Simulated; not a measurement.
# KCl: response to strain

Aim: deform KCl (zz strain of -3 %) and compute stress, forces and field gradients with LAPW, PAW and all-electron datasets made for the crystal.

Method: DFT PBEsol, scalar-relativistic.

## (1) Starting point

It takes space group Pm-3m (No. 221, cubic). The conventional cell has a = 3.634 Å, b = 3.634 Å, c = 3.634 Å, α = 90.00°, β = 90.00°, γ = 90.00°. K (site symmetry m-3m) has 8 Cl at 3.15 Å as nearest neighbours. Cl (site symmetry m-3m) has 8 K at 3.15 Å as nearest neighbours.

Coordinates:

```cif
data_structure
_symmetry_space_group_name_H-M 'P 1'
_symmetry_Int_Tables_number 1
_cell_length_a 3.6340
_cell_length_b 3.6340
_cell_length_c 3.6340
_cell_angle_alpha 90.000
_cell_angle_beta 90.000
_cell_angle_gamma 90.000
_cell_volume 47.99
loop_
_atom_site_label
_atom_site_type_symbol
_atom_site_fract_x
_atom_site_fract_y
_atom_site_fract_z
_atom_site_occupancy
K1 K 0.00000 0.00000 0.00000 1
Cl1 Cl 0.50000 0.50000 0.50000 1
```

Atoms are numbered in the order of the input: K1, Cl2.

## (2) The deformed structure

Space group Pm-3m before, P4/mmm after.

## (3) Full-potential LAPW

input.yaml reads:

```yaml
crystal:
  lattice:
    - [3.634, 0.0, 0.0]
    - [0.0, 3.634, 0.0]
    - [0.0, 0.0, 3.52498]
  atoms:
    - { symbol: K, position: [0.0, 0.0, 0.0] }
    - { symbol: Cl, position: [0.5, 0.5, 0.5] }
kpoints:
  mp_grid: { grid: [7, 7, 7] }
  band_path:
    path:
      - [0.0, 0.0, 0.0]
      - [0.0, 0.5, 0.0]
      - [0.5, 0.5, 0.0]
      - [0.0, 0.0, 0.0]
      - [0.0, 0.0, 0.5]
      - [0.0, 0.5, 0.5]
      - [0.5, 0.5, 0.5]
      - [0.0, 0.0, 0.5]
      - [0.0, 0.5, 0.0]
    npoints: 5
scf:
  occupations: { method: fermi_dirac, width: 0.02 }
hamiltonian:
  xc: pbesol
  pseudopotentials: { kind: all_electron, lapw: { basis_error: 0.0005 } }
output:
  forces: true
  stress: true
  eigenvalues: true
```

Launch:

```console
$ dft run input.yaml --threads 1 --pin off --max-ram 3072MiB --backend cpu --events-out ev --progress --plain --runs-dir out
```

The program printed:

```text
LAPW: plane waves up to 6.361 Å⁻¹, error target 5.0e-4 eV per atom; small_component_spin mean_spin; Cl in spheres of 1.531 Å, 15 of its electrons in bands, Dirac shells []; K in spheres of 1.585 Å, 9 of its electrons in bands, Dirac shells []
Engine: dft
Pseudopotentials: kind: all_electron
Pseudopotential: K, LAPW, valence charge 9, Koelling and Harmon's equation, gaussian nucleus
Pseudopotential: Cl, LAPW, valence charge 15, Koelling and Harmon's equation, gaussian nucleus
Functional definition: PBEsol
  exchange = pbesol_x
  correlation = pbesol_c
Crystal: 2 atoms, lattice volume = 46.551 Å³
Basis set: ecut = 154.17546809965603 eV, 195 PW (Γ), exchange–correlation at level 2
Bands: 16, of which v1, the nominal top of the filled ones, is band 12 counted from 1 (11 counted from 0)
Symmetry: 16 space group operations
Space group: P4/mmm (ITA 123), of the structure as read, at distance tolerance 3.6e-5 Å
k-points: 40 of 343
Non-local potential: K, projectors of the file, none
Non-local potential: Cl, projectors of the file, none
Initial density: superposition of atomic densities (chi_scale 0.1, normalization cell, long waves kept (reshape's long-wave potential 0.00 eV rms))
Initial wavefunctions: plane waves of lowest kinetic energy (no species holds an atomic orbital)
Functional: x = pbesol(κ = 0.804, μ = 0.12345679012345678), c = pbesol(β = 0.046)
iter 1 solved again at ethr=1.39e-3 eV; its pass at ethr=1.00e-1 eV (dr2=3.34e-1 eV) is discarded
SCF iter   1: F=—  HF=-28906.206736 eV  |F-HF|=—  |Δ(HF+E_count)|=         —  Δρ=1.79e-2  dr2=3.34e-1  ethr=1.39e-3  ⟨swp⟩=2.4  Hψ=4357  notcnv=0
preconditioner: auto → none  [insulator: Δε(μ)=6.195 eV  Ē_g=15.707 eV  σ=0.020 eV  W_gap=1.00  n_scr=6 (ndim 8)  ℏωp=20.4 eV  f_vac=0.000  D(μ)=0.00/eV (n_scr^D=0)  ε∞_Penn≈2.7]
iter 2 solved again at ethr=6.19e-5 eV; its pass at ethr=1.39e-3 eV (dr2=1.49e-2 eV) is discarded
SCF iter   2: F=—  HF=-28905.971059 eV  |F-HF|=—  |Δ(HF+E_count)|=   2.36e-1  Δρ=3.85e-3  dr2=1.48e-2  ethr=6.19e-5  ⟨swp⟩=2.1  Hψ=3625  notcnv=0  defer=1
SCF iter   3: F=—  HF=-28905.966233 eV  |F-HF|=—  |Δ(HF+E_count)|=         —  Δρ=2.45e-3  dr2=6.13e-3  ethr=6.18e-5  ⟨swp⟩=2.1  Hψ=2128  notcnv=0
the basis was enlarged: its passes take 109.3 KiB over the memory plan, 1 of 1 planned eigensolver slots
SCF iter   4: F=—  HF=-28905.967218 eV  |F-HF|=—  |Δ(HF+E_count)|=   9.85e-4  Δρ=1.43e-4  dr2=1.01e-5  ethr=2.56e-5  ⟨swp⟩=2.3  Hψ=2133  notcnv=0  defer=1
SCF iter   5: F=—  HF=-28905.967245 eV  |F-HF|=—  |Δ(HF+E_count)|=   2.76e-5  Δρ=3.20e-5  dr2=5.50e-7  ethr=4.20e-8  ⟨swp⟩=3.0  Hψ=2188  notcnv=0
SCF iter   6: F=-28905.967247 eV  HF=-28905.967247 eV  |F-HF|=1.55e-8  |Δ(HF+E_count)|=   1.36e-6  Δρ=4.68e-6  dr2=1.03e-8  ethr=2.29e-9  ⟨swp⟩=3.0  Hψ=2092  notcnv=0
SCF 1 converged in 6 iterations: F = -28905.967247 eV  dr2 = 1.03e-8
the search or the solves at the SCF's close seem to have found levels that the self-consistency loop had missed (the run counts 1). By its estimate they hold under 1e-12 electrons; where the run keeps them, the occupations were computed again with them
NSCF: frozen V_eff on 41 k-points
SCF converged after 6 iterations
Free energy (F): -28905.967247 eV
Harris-Foulkes:  -28905.967247 eV  (|F-HF|=1.55e-8)
Internal energy: -28905.967247 eV  (E = F + TS)
E sigma→0 (E₀):  -28905.967247 eV
Fermi energy:    7.189596 eV
--- Per-component energies (eV) ---
  E_band       = -1629.559437
  E_kinetic    = 29081.100462
  E_xc         = -1638.133489
  E_electrostatic = -56348.934219  (all electrons and nuclei)
  E_smearing   = -0.000000  (= −TS)
  E_closure    = 0.000000  (closes the sum)
  E_atoms      = -28899.147947  (free atoms, spherical and without spin; not in F)
  Σ components = -28905.967247   (vs F -28905.967247, Δ=0.00e0)
  Basis errors (estimates in eV, not in F): energy 2.1e-4 per atom: plane waves 1.8e-4 (9.5e-5 summed), levels above the bands 5.0e-153, relativity 8.0e-9, radial functions 2.1e-5, core shells 6.1e-7; eigenvalues (radial functions only) 7.1e-6; not estimated: angular momenta, meshes, grids; target (lapw.basis_error) 5.0e-4; muffin-tin radii Cl 1.531 Å, K 1.585 Å
--- Forces (eV/Å), atoms counted from 1 ---
  atom   1  K      0.00000000     0.00000000     0.00000000
  atom   2  Cl    -0.00000000    -0.00000000    -0.00000000
  max |Σ_I F_I| component: 3.45e-30 eV/Å
--- Stress (GPa, compression-positive) ---
        2.810639       0.000000      -0.000000
        0.000000       2.810639       0.000000
       -0.000000       0.000000       4.439417
  P = ⅓ Tr σ = 3.3536 GPa (33.536 kbar)
--- Band table (eV; the first three rows and the last of 40) ---
  k-point 0: bands = ["-238.8047", "-178.0117", "-178.0117", "-178.0055", "-23.2475", "-8.5997", "-6.6612", "-6.6612", "-6.6205", "4.0711", "4.0711", "4.2772", "9.8862", "10.4447", "10.6252", "15.1980"]
  k-point 1: bands = ["-238.8047", "-178.0117", "-178.0117", "-178.0055", "-23.2371", "-8.6348", "-6.6469", "-6.6469", "-6.6100", "3.7158", "4.0608", "4.0608", "10.3896", "10.6529", "11.2983", "15.3319"]
  k-point 2: bands = ["-238.8047", "-178.0117", "-178.0117", "-178.0055", "-23.2136", "-8.7263", "-6.6144", "-6.6144", "-6.5602", "2.7175", "4.0354", "4.0354", "11.2535", "11.5150", "12.7061", "15.1934"]
  k-point 39: bands = ["-238.8047", "-178.0117", "-178.0117", "-178.0055", "-23.1275", "-7.9741", "-6.9912", "-6.9124", "-6.9114", "2.5408", "2.5957", "2.6613", "13.0652", "13.3983", "13.4807", "14.9747"]
```

Run time: 5.1 s. Hardware: 1 thread of Arm Neoverse V2, shared host; peak memory 0.25 GiB.

Read from it: pressure 3.35 GPa; gap 5.39 eV, indirect from M to Γ.

## (4) PAW on the default files

input.yaml reads:

```yaml
crystal:
  lattice:
    - [3.634, 0.0, 0.0]
    - [0.0, 3.634, 0.0]
    - [0.0, 0.0, 3.52498]
  atoms:
    - { symbol: K, position: [0.0, 0.0, 0.0] }
    - { symbol: Cl, position: [0.5, 0.5, 0.5] }
kpoints:
  mp_grid: { grid: [7, 7, 7] }
scf:
  occupations: { method: fermi_dirac, width: 0.02 }
hamiltonian:
  xc: pbesol
  pseudopotentials: { kind: paw }
output:
  forces: true
  stress: true
  eigenvalues: true
  efg: { contact_densities: true }
  write_density: true
  write_potential: true
  elf: true
  volumetric_format: npy
```

Launch:

```console
$ dft run input.yaml --threads 1 --pin off --max-ram 3072MiB --backend cpu --events-out ev --progress --plain --runs-dir out
```

The program printed:

```text
Engine: dft
Pseudopotentials: kind: paw
Pseudopotential: K, paw, valence charge 9, recommended cutoff 420 eV (normal)
Pseudopotential: Cl, paw, valence charge 7, recommended cutoff 420 eV (normal)
Functional definition: PBEsol
  exchange = pbesol_x
  correlation = pbesol_c
Crystal: 2 atoms, lattice volume = 46.551 Å³
Basis set: ecut = 420 eV, 907 PW (Γ), exchange–correlation on 50×50×48 points (8 copies of the dense FFT grid, shifted against one another)
Bands: 12, of which v1, the nominal top of the filled ones, is band 8 counted from 1 (7 counted from 0)
Symmetry: 16 space group operations
Space group: P4/mmm (ITA 123), of the structure as read, at distance tolerance 3.6e-5 Å
k-points: 40 of 343
Non-local potential: K, projectors of the file, l = 0: 3, l = 1: 2, l = 2: 2
Non-local potential: Cl, projectors of the file, l = 0: 2, l = 1: 2, l = 2: 2
PAW form: soft (Blöchl's): semilocal exchange-correlation on the pseudo side does not see the compensation charge
PAW frozen core: K, regenerated for the run's functional, and the local potential with it (the file was generated under x = pbe(κ = 0.804, μ = 0.2195149727645171), c = pbe(β = 0.06672455060314922))
PAW frozen core: Cl, regenerated for the run's functional, and the local potential with it (the file was generated under x = pbe(κ = 0.804, μ = 0.2195149727645171), c = pbe(β = 0.06672455060314922))
PAW one-centre angular grid: K, 110 points (default); XC on 64 Gauss nodes
PAW one-centre angular grid: Cl, 110 points (default); XC on 64 Gauss nodes
Initial density: superposition of atomic densities (neutral atoms: chi_scale 0, normalization atom), corrected by the library's trained network
Initial wavefunctions: pseudopotential atomic-orbital guess
Functional: x = pbesol(κ = 0.804, μ = 0.12345679012345678), c = pbesol(β = 0.046)
SCF iter   1: F=—  HF=-2580.579879 eV  |F-HF|=—  |Δ(HF+E_count)|=         —  Δρ=4.31e-3  dr2=1.17e-2  ethr=1.77e-3  ⟨swp⟩=5.9  Hψ=3129  notcnv=0
preconditioner: auto → none  [insulator: Δε(μ)=5.341 eV  Ē_g=15.507 eV  σ=0.020 eV  W_gap=1.00  n_scr=6 (ndim 8)  ℏωp=20.4 eV  f_vac=0.000  D(μ)=0.00/eV (n_scr^D=0)  ε∞_Penn≈2.7]
SCF iter   2: F=—  HF=-2580.575288 eV  |F-HF|=—  |Δ(HF+E_count)|=   4.59e-3  Δρ=1.36e-3  dr2=5.22e-4  ethr=7.34e-5  ⟨swp⟩=2.4  Hψ=1156  notcnv=0
SCF iter   3: F=—  HF=-2580.575228 eV  |F-HF|=—  |Δ(HF+E_count)|=   6.00e-5  Δρ=4.98e-4  dr2=5.82e-5  ethr=3.26e-6  ⟨swp⟩=2.0  Hψ=856  notcnv=0
SCF iter   4: F=—  HF=-2580.575240 eV  |F-HF|=—  |Δ(HF+E_count)|=   1.19e-5  Δρ=9.44e-5  dr2=2.01e-6  ethr=3.63e-7  ⟨swp⟩=1.9  Hψ=746  notcnv=0
iter 5 did not close the SCF: its close was put off for the readings that it lacked (scf_convergence_deferred on its scf_iter line)
SCF iter   5: F=-2580.575241 eV  HF=-2580.575241 eV  |F-HF|=2.04e-8  |Δ(HF+E_count)|=   9.61e-7  Δρ=9.27e-6  dr2=2.25e-8  ethr=1.25e-8  ⟨swp⟩=2.8  Hψ=848  notcnv=0
SCF iter   6: F=-2580.575241 eV  HF=-2580.575241 eV  |F-HF|=1.85e-9  |Δ(HF+E_count)|=   2.74e-8  Δρ=2.20e-6  dr2=2.48e-9  ethr=1.41e-10  ⟨swp⟩=5.0  Hψ=2480  notcnv=0
SCF 1 converged in 6 iterations: F = -2580.575241 eV  dr2 = 2.48e-9
SCF converged after 6 iterations
Free energy (F): -2580.575241 eV
Harris-Foulkes:  -2580.575241 eV  (|F-HF|=1.85e-9)
Internal energy: -2580.575241 eV  (E = F + TS)
E sigma→0 (E₀):  -2580.575241 eV
Fermi energy:    6.600725 eV
--- Per-component energies (eV) ---
  E_band       = -93.329617
  E_kinetic    = 417.187410
  E_local      = -671.648691  (includes V_loc(G=0)·N_el)
  E_nonlocal   = 42.583892
  E_hartree    = 216.189448
  E_xc         = -240.926737
  E_vxc        = -287.045939  (∫ρ·V_xc dr)
  E_paw        = -1403.702265  (= ΣΔE_a)
  E_vpaw       = -26.784389  (= ΣTr[D̂ρ^β])
  E_aug_tail   = 0.000089  (compensation charges beyond the density's cutoff)
  E_ewald      = -940.444705
  E_core_change = 0.186317  (= ΣΔE_core)
  E_smearing   = -0.000000  (= −TS)
  E_closure    = 0.000000  (closes the sum)
  Σ components = -2580.575241   (vs F -2580.575241, Δ=0.00e0)
--- Forces (eV/Å), atoms counted from 1 ---
  atom   1  K      0.00000000     0.00000000     0.00000000
  atom   2  Cl     0.00000000    -0.00000000    -0.00000000
  max |Σ_I F_I| component: 5.52e-30 eV/Å
--- Stress (GPa, compression-positive) ---
        2.811889       0.000000      -0.000000
        0.000000       2.811889       0.000000
       -0.000000       0.000000       4.441889
  P = ⅓ Tr σ = 3.3552 GPa (33.552 kbar)
--- PAW observables at the nuclei: V_zz in 10²¹ V/m², potentials from the cell's mean, atoms counted from 1 ---
  atom   1  K  V_zz =    +0.419530   η = 0.0000   by run symmetry: allowed
            electrostatic potential = -2065.037698 V   contact ρ = 34665.904112 e/Å³
  atom   2  Cl V_zz =    -0.833603   η = 0.0000   by run symmetry: allowed
            electrostatic potential = -1775.369469 V   contact ρ = 24015.948532 e/Å³
--- Band table (eV; the first three rows and the last of 40) ---
  k-point 0: bands = ["-23.8370", "-9.1897", "-7.2519", "-7.2519", "-7.2114", "3.4821", "3.4821", "3.6882", "9.2974", "9.8561", "10.0367", "14.6085"]
  k-point 1: bands = ["-23.8266", "-9.2248", "-7.2376", "-7.2376", "-7.2008", "3.1267", "3.4719", "3.4719", "9.8009", "10.0643", "10.7098", "14.7423"]
  k-point 2: bands = ["-23.8031", "-9.3163", "-7.2051", "-7.2051", "-7.1510", "2.1285", "3.4464", "3.4464", "10.6648", "10.9262", "12.1177", "14.6038"]
  k-point 39: bands = ["-23.7170", "-8.5642", "-7.5820", "-7.5030", "-7.5020", "1.9517", "2.0067", "2.0722", "12.4762", "12.8093", "12.8917", "14.3860"]
```

Run time: 2.4 s. Hardware: 1 thread of Arm Neoverse V2, shared host; peak memory 0.32 GiB.

This run gives: pressure 3.36 GPa; gap on the k mesh 5.42 eV (an odd mesh misses the zone boundary); Vzz K1 0.42 (η = 0.00), Cl2 -0.83 (η = 0.00) (10²¹ V/m²).

Density in a lattice plane of the grid's cell (edges 3.63 and 3.52 Å, at 0.000 of the third edge), which holds K.

Values in e/Å³, 12 rows by 12 columns:
```
4.03 3.52 1.93 0.58 0.13 0.04 0.02 0.04 0.13 0.58 1.93 3.52
2.56 1.99 0.96 0.30 0.08 0.03 0.03 0.03 0.08 0.30 0.96 1.99
0.86 0.66 0.33 0.13 0.05 0.04 0.03 0.04 0.05 0.13 0.33 0.66
0.17 0.14 0.09 0.05 0.04 0.04 0.04 0.04 0.04 0.05 0.09 0.14
0.05 0.04 0.04 0.04 0.04 0.05 0.05 0.05 0.04 0.04 0.04 0.04
0.02 0.02 0.03 0.03 0.04 0.05 0.06 0.05 0.04 0.03 0.03 0.02
0.05 0.04 0.04 0.04 0.04 0.05 0.05 0.05 0.04 0.04 0.04 0.04
0.17 0.14 0.09 0.05 0.04 0.04 0.04 0.04 0.04 0.05 0.09 0.14
0.86 0.66 0.33 0.13 0.05 0.04 0.03 0.04 0.05 0.13 0.33 0.66
2.56 1.99 0.96 0.30 0.08 0.03 0.03 0.03 0.08 0.30 0.96 1.99
4.03 3.52 1.93 0.58 0.13 0.04 0.02 0.04 0.13 0.58 1.93 3.52
4.13 4.02 2.44 0.74 0.15 0.04 0.02 0.04 0.15 0.74 2.44 4.02
```
Columns run along the first of these edges and rows up along the second, over one cell in 12 and 12 even steps from the bottom left corner. Atoms in the plane (fractional): K at (0.00, 0.00).

ELF in the same plane.

Values, 12 rows by 12 columns:
```
0.72 0.82 0.87 0.74 0.27 0.02 0.01 0.02 0.27 0.74 0.87 0.82
0.88 0.88 0.83 0.53 0.10 0.01 0.01 0.01 0.10 0.53 0.83 0.88
0.81 0.76 0.55 0.18 0.03 0.02 0.02 0.02 0.03 0.18 0.55 0.76
0.43 0.31 0.11 0.03 0.02 0.03 0.04 0.03 0.02 0.03 0.11 0.31
0.05 0.04 0.02 0.02 0.03 0.04 0.05 0.04 0.03 0.02 0.02 0.04
0.00 0.00 0.01 0.02 0.04 0.05 0.05 0.05 0.04 0.02 0.01 0.00
0.05 0.04 0.02 0.02 0.03 0.04 0.05 0.04 0.03 0.02 0.02 0.04
0.43 0.31 0.11 0.03 0.02 0.03 0.04 0.03 0.02 0.03 0.11 0.31
0.81 0.76 0.55 0.18 0.03 0.02 0.02 0.02 0.03 0.18 0.55 0.76
0.88 0.88 0.83 0.53 0.10 0.01 0.01 0.01 0.10 0.53 0.83 0.88
0.72 0.82 0.87 0.74 0.27 0.02 0.01 0.02 0.27 0.74 0.87 0.82
0.51 0.73 0.87 0.80 0.36 0.03 0.01 0.03 0.36 0.80 0.87 0.73
```
Columns run along the first of these edges and rows up along the second, over one cell in 12 and 12 even steps from the bottom left corner. Atoms in the plane (fractional): K at (0.00, 0.00).

Both are smooth fields of the valence electrons: close to the nuclei they are not physical.

Outside the cores ELF peaks at 0.87 in the shell around Cl, 0.8 Å from Cl.

(Continued in part 2 of 2.)
